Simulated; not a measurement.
**C(001) (Cmme bulk, slab 10 Å thick) with one adsorbed B in a 2 × 2 cell: simulated STM**

Aim: relax C(001) (Cmme bulk, slab 10 Å thick) with one adsorbed B in a 2 × 2 cell, then simulate its STM images at several biases, and see how charge moves on adsorption.

Computed with an electronic-structure code (DFT PBE+D3(BJ), scalar-relativistic, plane waves, PAW, unless a step's input says otherwise).

## Step 1: Starting point

The structure is orthorhombic, space group Cmm2 (No. 35). The conventional cell has a = 4.912 Å, b = 8.508 Å, c = 31.565 Å, α = 90.00°, β = 90.00°, γ = 90.00°. Around C (site symmetry m) lie 3 C at 1.42 Å. Around C (site symmetry 1) lie 3 C at 1.42 Å. Only part of the 13 independent sites is listed.

Coordinates:

```cif
data_structure
_symmetry_space_group_name_H-M 'P 1'
_symmetry_Int_Tables_number 1
_cell_length_a 4.9122
_cell_length_b 4.9122
_cell_length_c 31.5649
_cell_angle_alpha 90.000
_cell_angle_beta 90.000
_cell_angle_gamma 120.000
_cell_volume 659.61
loop_
_atom_site_label
_atom_site_type_symbol
_atom_site_fract_x
_atom_site_fract_y
_atom_site_fract_z
_atom_site_occupancy
C1 C 0.29169 0.08338 0.31681 1
C2 C 0.29169 0.58338 0.31681 1
C3 C 0.79169 0.08338 0.31681 1
C4 C 0.79169 0.58338 0.31681 1
C5 C 0.45831 0.41662 0.31681 1
C6 C 0.45831 0.91662 0.31681 1
C7 C 0.95831 0.41662 0.31681 1
C8 C 0.95831 0.91662 0.31681 1
C9 C 0.04169 0.08338 0.43186 1
C10 C 0.04169 0.58338 0.43186 1
C11 C 0.54169 0.08338 0.43186 1
C12 C 0.54169 0.58338 0.43186 1
C13 C 0.20831 0.41662 0.43186 1
C14 C 0.20831 0.91662 0.43186 1
C15 C 0.70831 0.41662 0.43186 1
C16 C 0.70831 0.91662 0.43186 1
C17 C 0.29169 0.08338 0.54406 1
C18 C 0.29169 0.58338 0.54406 1
C19 C 0.79169 0.08338 0.54406 1
C20 C 0.79169 0.58338 0.54406 1
C21 C 0.45831 0.41662 0.54406 1
C22 C 0.45831 0.91662 0.54406 1
C23 C 0.95831 0.41662 0.54406 1
C24 C 0.95831 0.91662 0.54406 1
C25 C 0.04169 0.08338 0.65912 1
C26 C 0.04169 0.58338 0.65912 1
C27 C 0.54169 0.08338 0.65912 1
C28 C 0.54169 0.58338 0.65912 1
C29 C 0.20831 0.41662 0.65912 1
C30 C 0.20831 0.91662 0.65912 1
C31 C 0.70831 0.41662 0.65912 1
C32 C 0.70831 0.91662 0.65912 1
B1 B 0.87500 0.25000 0.68319 1
```

Slab cut from the bulk at the bulk's listed lattice constants, lower half held.

## Step 2: Relaxing the atoms

File input.yaml:

```yaml
crystal:
  lattice:
    - [4.91219188, 0.0, 0.0]
    - [-2.45609594, 4.25412364, 0.0]
    - [0.0, 0.0, 31.564915581]
  atoms:
    - { symbol: C, position: [0.29168973, 0.08337946, 0.3168074369] }
    - { symbol: C, position: [0.29168973, 0.58337946, 0.3168074369] }
    - { symbol: C, position: [0.79168973, 0.08337946, 0.3168074369] }
    - { symbol: C, position: [0.79168973, 0.58337946, 0.3168074369] }
    - { symbol: C, position: [0.45831027, 0.41662054, 0.3168074369] }
    - { symbol: C, position: [0.45831027, 0.91662054, 0.3168074369] }
    - { symbol: C, position: [0.95831027, 0.41662054, 0.3168074369] }
    - { symbol: C, position: [0.95831027, 0.91662054, 0.3168074369] }
    - { symbol: C, position: [0.04168973, 0.08337946, 0.4318607362] }
    - { symbol: C, position: [0.04168973, 0.58337946, 0.4318607362] }
    - { symbol: C, position: [0.54168973, 0.08337946, 0.4318607362] }
    - { symbol: C, position: [0.54168973, 0.58337946, 0.4318607362] }
    - { symbol: C, position: [0.20831027, 0.41662054, 0.4318607362] }
    - { symbol: C, position: [0.20831027, 0.91662054, 0.4318607362] }
    - { symbol: C, position: [0.70831027, 0.41662054, 0.4318607362] }
    - { symbol: C, position: [0.70831027, 0.91662054, 0.4318607362] }
    - { symbol: C, position: [0.29168973, 0.08337946, 0.5440618986] }
    - { symbol: C, position: [0.29168973, 0.58337946, 0.5440618986] }
    - { symbol: C, position: [0.79168973, 0.08337946, 0.5440618986] }
    - { symbol: C, position: [0.79168973, 0.58337946, 0.5440618986] }
    - { symbol: C, position: [0.45831027, 0.41662054, 0.5440618986] }
    - { symbol: C, position: [0.45831027, 0.91662054, 0.5440618986] }
    - { symbol: C, position: [0.95831027, 0.41662054, 0.5440618986] }
    - { symbol: C, position: [0.95831027, 0.91662054, 0.5440618986] }
    - { symbol: C, position: [0.04168973, 0.08337946, 0.6591151979] }
    - { symbol: C, position: [0.04168973, 0.58337946, 0.6591151979] }
    - { symbol: C, position: [0.54168973, 0.08337946, 0.6591151979] }
    - { symbol: C, position: [0.54168973, 0.58337946, 0.6591151979] }
    - { symbol: C, position: [0.20831027, 0.41662054, 0.6591151979] }
    - { symbol: C, position: [0.20831027, 0.91662054, 0.6591151979] }
    - { symbol: C, position: [0.70831027, 0.41662054, 0.6591151979] }
    - { symbol: C, position: [0.70831027, 0.91662054, 0.6591151979] }
    - { symbol: B, position: [0.875, 0.25, 0.6831925631], spin: 1.0 }
basis:
  ecutwfc: 600.0
  fft_grid_basis: typed
kpoints:
  mp_grid: { grid: [6, 6, 1] }
hamiltonian:
  xc: pbe
  dispersion: d3bj
  pseudopotentials: { kind: paw }
scf:
  occupations: { method: gaussian, width: 0.1 }
output:
  forces: true
  eigenvalues: true
  populations: true
efield:
  axis: 3
  dipole_correction: true
  ramp_width: 0.04
magnetization:
  spin_polarized: true
relax:
  adjacent_minimum: "off"
  f_tol: 0.04
  max_steps: 40
  constraints: [{ sites: [0, 1, 2, 3, 4, 5, 6, 7, 8, 9, 10, 11, 12, 13, 14, 15] }]
```

The run is started by

```
$ dft run input.yaml --threads 4 --pin off --max-ram 8847MiB --backend cpu --events-out ev --progress --plain --runs-dir out
```

Output:

```text
Warning: RAYON_NUM_THREADS=4 ignored (pool sized by the plan → 4); use --threads N
Engine: dft, aarch64-unknown-linux-gnu
Pseudopotentials: kind: paw
Pseudopotential: C, paw, valence charge 4, recommended cutoff 420 eV (normal), C.paw
Pseudopotential: B, paw, valence charge 3, recommended cutoff 420 eV (normal), B.paw
Functional definition: PBE
  parameter kappa = 0.804
  parameter beta = 0.06672455060314922
  exchange = pbe_x(kappa = kappa, mu = beta*pi^2/3)
  correlation = pbe_c(beta = beta)
Crystal: 33 atoms, lattice volume = 659.614 Å³
Basis set: ecut = 600 eV, 21919 PW (Γ), exchange–correlation on 80×80×512 points (8 copies of the dense FFT grid, shifted against one another)
Bands: 99, of which v1, the nominal top of the filled ones, is band 66 counted from 1 (65 counted from 0)
Symmetry: 4 space group operations
k-points: 13 of 36
Non-local potential: C, projectors of the file, l = 0: 2, l = 1: 2, l = 2: 1
Non-local potential: B, projectors of the file, l = 0: 2, l = 1: 2, l = 2: 1
PAW form: soft (Blöchl's): semilocal exchange-correlation on the pseudo side does not see the compensation charge
PAW one-centre angular grid: C, 110 points (default); XC on 64 Gauss nodes
PAW one-centre angular grid: B, 110 points (default); XC on 64 Gauss nodes
Starting moments: Σ|m| = 1 μB on 1 of 33 sites
Initial wavefunctions: pseudopotential atomic-orbital guess
Functional: x = pbe(κ = 0.804, μ = 0.2195149727645171), c = pbe(β = 0.06672455060314922)
SCF iter   1: F=—  HF=-8198.723890 eV  |F-HF|=—  |Δ(HF+E_count)|=         —  Δρ=4.31e-2 (↑4.31e-2 ↓4.31e-2)  dr2=5.04e1  dr2_m=1.20e-1  M=0.049 μB ∫|m|=0.278 μB  β_m=0.30  ethr=3.10e-3  p=-0.000 e·Å  D=-8.47e-10 V/Å  ΔV_dip=0.00 eV  dr2_dipole=2.48e0  V_vac-E_F(+/−)=7.18/7.18 eV  ⟨swp⟩=10.0  Hψ=15670  notcnv=0  defer=285
efield: sawtooth ramp at fractional position 0.9800 (placed from the atoms, in the widest stretch of the axis that holds none; the zero of the levels goes with the place), width 0.0400; the density the first Hamiltonian is built on has a dipole p = -0.000 e·Å; the dipole correction subtracts the counter field D = -8.47e-10 V/Å, which shifts the + side's vacuum level by +0.00 eV against the − side's; the planar-averaged density in the ramp window peaks in size at 1.1e-8 e/Å³
preconditioner: auto → LDOS  [metal: Δε(μ)=0.085 eV  Ē_g=16.329 eV  σ=0.100 eV  W_gap=0.44  n_scr=110 (ndim 8)  ℏωp=16.5 eV  f_vac=0.524  D(μ)=3.32/eV (n_scr^D=8)]
spin=Collinear: LDOS preconditioning applied to the charge; magnetization (m = ρ↑ − ρ↓) channel mixes plain (no charge-response kernel on spin).
SCF iter   2: F=—  HF=-8187.344439 eV  |F-HF|=—  |Δ(HF+E_count)|=    1.14e1  Δρ=2.67e-2 (↑2.66e-2 ↓2.67e-2)  dr2=1.87e1  dr2_m=3.82e-2  M=0.377 μB ∫|m|=0.418 μB  β_m=0.30  ethr=3.10e-3  p=-0.018 e·Å  D=-4.94e-3 V/Å  ΔV_dip=0.16 eV  dr2_dipole=9.77e-1  V_vac-E_F(+/−)=5.91/5.75 eV  ⟨swp⟩=3.0  Hψ=5007  notcnv=0  defer=638  κ⁻¹=1.0e0(r=1)
SCF iter   3: F=—  HF=-8181.204130 eV  |F-HF|=—  |Δ(HF+E_count)|=    6.14e0  Δρ=6.86e-3 (↑6.86e-3 ↓6.53e-3)  dr2=2.22e0  dr2_m=2.26e-2  M=0.450 μB ∫|m|=0.501 μB  β_m=0.30  ethr=3.10e-3  p=0.127 e·Å  D=3.48e-2 V/Å  ΔV_dip=-1.10 eV  dr2_dipole=7.67e-1  V_vac-E_F(+/−)=3.90/5.00 eV  ⟨swp⟩=3.9  Hψ=4276  notcnv=0  defer=637  κ⁻¹=1.8e-2(r=2)
SCF iter   4: F=—  HF=-8181.120563 eV  |F-HF|=—  |Δ(HF+E_count)|=   8.36e-2  Δρ=6.18e-3 (↑6.18e-3 ↓4.82e-3)  dr2=1.07e0  dr2_m=2.46e-2  M=0.655 μB ∫|m|=0.702 μB  β_m=1.00  ethr=1.69e-3  p=0.011 e·Å  D=2.98e-3 V/Å  ΔV_dip=-0.09 eV  dr2_dipole=9.11e-2  V_vac-E_F(+/−)=4.09/4.18 eV  ⟨swp⟩=1.1  Hψ=2967  notcnv=0  defer=639  κ⁻¹=3.0e-3(r=3)
SCF iter   5: F=—  HF=-8181.244165 eV  |F-HF|=—  |Δ(HF+E_count)|=   1.24e-1  Δρ=3.44e-3 (↑3.44e-3 ↓2.27e-3)  dr2=1.11e0  dr2_m=8.66e-3  M=0.612 μB ∫|m|=0.720 μB  β_m=1.00  ethr=8.18e-4  p=0.096 e·Å  D=2.63e-2 V/Å  ΔV_dip=-0.83 eV  dr2_dipole=5.78e-1  V_vac-E_F(+/−)=3.92/4.75 eV  ⟨swp⟩=2.4  Hψ=2737  notcnv=0  defer=649  κ⁻¹=2.2e-3(r=4)
[... 81 lines left out ...]
  atom  28  C      0.00000000    -0.01430442    -0.00499252
  atom  29  C     -0.00438161     0.01170992    -0.00104797
  atom  30  C      0.00000000     0.01430442    -0.00499252
  atom  31  C      0.00438161     0.01170992    -0.00104797
  atom  32  C      0.00000000     0.01300829    -0.00744556
  atom  33  B      0.00000000     0.00000000    -0.00102694
  max |Σ_I F_I| component: 4.72e-5 eV/Å
--- Band table (eV; the first three rows and the last of 26) ---
[... 4 lines left out ...]
--- Relaxed structure (8 steps of the walk, 8 accepted, 0 SCFs on fresh bases) ---
  F+E_penalty+E_count = -8184.82941008 eV   max|allowed force component| = 1.430e-2 eV/Å
  atoms:
    - { symbol: C, position: [0.29168973, 0.08337946000000002, 0.31680743689999996] }
    - { symbol: C, position: [0.29168973, 0.58337946, 0.31680743689999996] }
    - { symbol: C, position: [0.79168973, 0.08337946000000002, 0.31680743689999996] }
    - { symbol: C, position: [0.79168973, 0.58337946, 0.31680743689999996] }
    - { symbol: C, position: [0.45831027, 0.41662054000000004, 0.31680743689999996] }
    - { symbol: C, position: [0.45831027, 0.91662054, 0.31680743689999996] }
    - { symbol: C, position: [0.95831027, 0.41662054000000004, 0.31680743689999996] }
    - { symbol: C, position: [0.95831027, 0.91662054, 0.31680743689999996] }
    - { symbol: C, position: [0.04168973000000001, 0.08337946000000002, 0.43186073619999993] }
    - { symbol: C, position: [0.041689730000000036, 0.58337946, 0.43186073619999993] }
    - { symbol: C, position: [0.54168973, 0.08337946000000002, 0.43186073619999993] }
    - { symbol: C, position: [0.5416897300000001, 0.58337946, 0.43186073619999993] }
    - { symbol: C, position: [0.20831027000000002, 0.41662054000000004, 0.43186073619999993] }
    - { symbol: C, position: [0.20831027000000002, 0.91662054, 0.43186073619999993] }
    - { symbol: C, position: [0.70831027, 0.41662054000000004, 0.43186073619999993] }
    - { symbol: C, position: [0.70831027, 0.91662054, 0.43186073619999993] }
    - { symbol: C, position: [0.2917117513881094, 0.08342350277621892, 0.5393698786880192] }
    - { symbol: C, position: [0.29169491899490374, 0.5834000762263012, 0.5393935138287482] }
    - { symbol: C, position: [0.7916949637739257, 0.08338992754785143, 0.5393956953473059] }
    - { symbol: C, position: [0.7917051572313974, 0.5834000762263012, 0.5393935138287482] }
    - { symbol: C, position: [0.45828824861189055, 0.41657649722378104, 0.5393698786880192] }
    - { symbol: C, position: [0.45830508100509626, 0.9165999237736988, 0.5393935138287482] }
    - { symbol: C, position: [0.9583050362260743, 0.41661007245214865, 0.5393956953473059] }
    - { symbol: C, position: [0.9582948427686026, 0.9165999237736988, 0.5393935138287482] }
    - { symbol: C, position: [0.04228257242495829, 0.082867790245752, 0.6471075538117632] }
    - { symbol: C, position: [0.04246710029543371, 0.5849342005908673, 0.6470580023942696] }
    - { symbol: C, position: [0.5405852178207937, 0.082867790245752, 0.6471075538117632] }
    - { symbol: C, position: [0.5417563683163928, 0.5835127366327856, 0.6472201834397628] }
    - { symbol: C, position: [0.20941478217920637, 0.41713220975424814, 0.6471075538117632] }
    - { symbol: C, position: [0.2082436316836072, 0.9164872633672144, 0.6472201834397628] }
    - { symbol: C, position: [0.7077174275750417, 0.41713220975424814, 0.6471075538117632] }
    - { symbol: C, position: [0.7075328997045665, 0.9150657994091328, 0.6470580023942696] }
    - { symbol: B, position: [0.8749999999999999, 0.25, 0.7038091747660412] }
--- Löwdin populations: 33 sites ---
  site symbol       q [e]    m [muB]
     0      C      3.9600     0.0000
     1      C      3.9600     0.0000
     2      C      3.9600     0.0000
     3      C      3.9600     0.0000
     4      C      3.9600     0.0000
     5      C      3.9600     0.0000
     6      C      3.9600     0.0000
     7      C      3.9600     0.0000
     8      C      3.9644    -0.0000
     9      C      3.9644     0.0000
    10      C      3.9644    -0.0000
    11      C      3.9644    -0.0000
    12      C      3.9644    -0.0000
    13      C      3.9644    -0.0000
    14      C      3.9644    -0.0000
    15      C      3.9644     0.0000
    16      C      3.9700    -0.0000
    17      C      3.9704     0.0000
    18      C      3.9712     0.0000
    19      C      3.9704     0.0000
    20      C      3.9700    -0.0000
    21      C      3.9704     0.0000
    22      C      3.9712     0.0000
    23      C      3.9704     0.0000
    24      C      3.9453    -0.0000
    25      C      3.9451    -0.0000
    26      C      3.9453    -0.0000
    27      C      4.0025     0.0000
    28      C      3.9453    -0.0000
    29      C      4.0025     0.0000
    30      C      3.9453    -0.0000
    31      C      3.9451    -0.0000
    32      B      2.9560     0.0000
  spilling = 0.009223 (of n_electrons = 131.000000)
```

It took 17 min on 4 threads of Arm Neoverse V1, shared host; peak memory 3.7 GiB.

The steps of the relaxation:

```csv
step,energy from step 1 (eV/cell),largest force component (eV/Å)
1,0.0000,7.9276
2,-0.8253,6.3267
3,-2.0291,3.5996
4,-2.8445,2.8182
5,-3.3510,1.7573
6,-3.5984,0.4017
7,-3.6236,0.1350
8,-3.6256,0.0143
```

Step 1 is the start.

The cell repeats along c, and a dipole correction in the vacuum removes the field between the copies.

Atoms 1, 2, 3, 4, 5, 6, 7, 8, 9, 10, 11, 12, 13, 14, 15, 16 (counted from 1; the input counts from 0) are held at their places.

Read from this run: work function 4.53 eV (top face), 4.23 eV (bottom face); dipole along +c -0.035 e·Å per cell.

(Continued in part 2 of 4.)
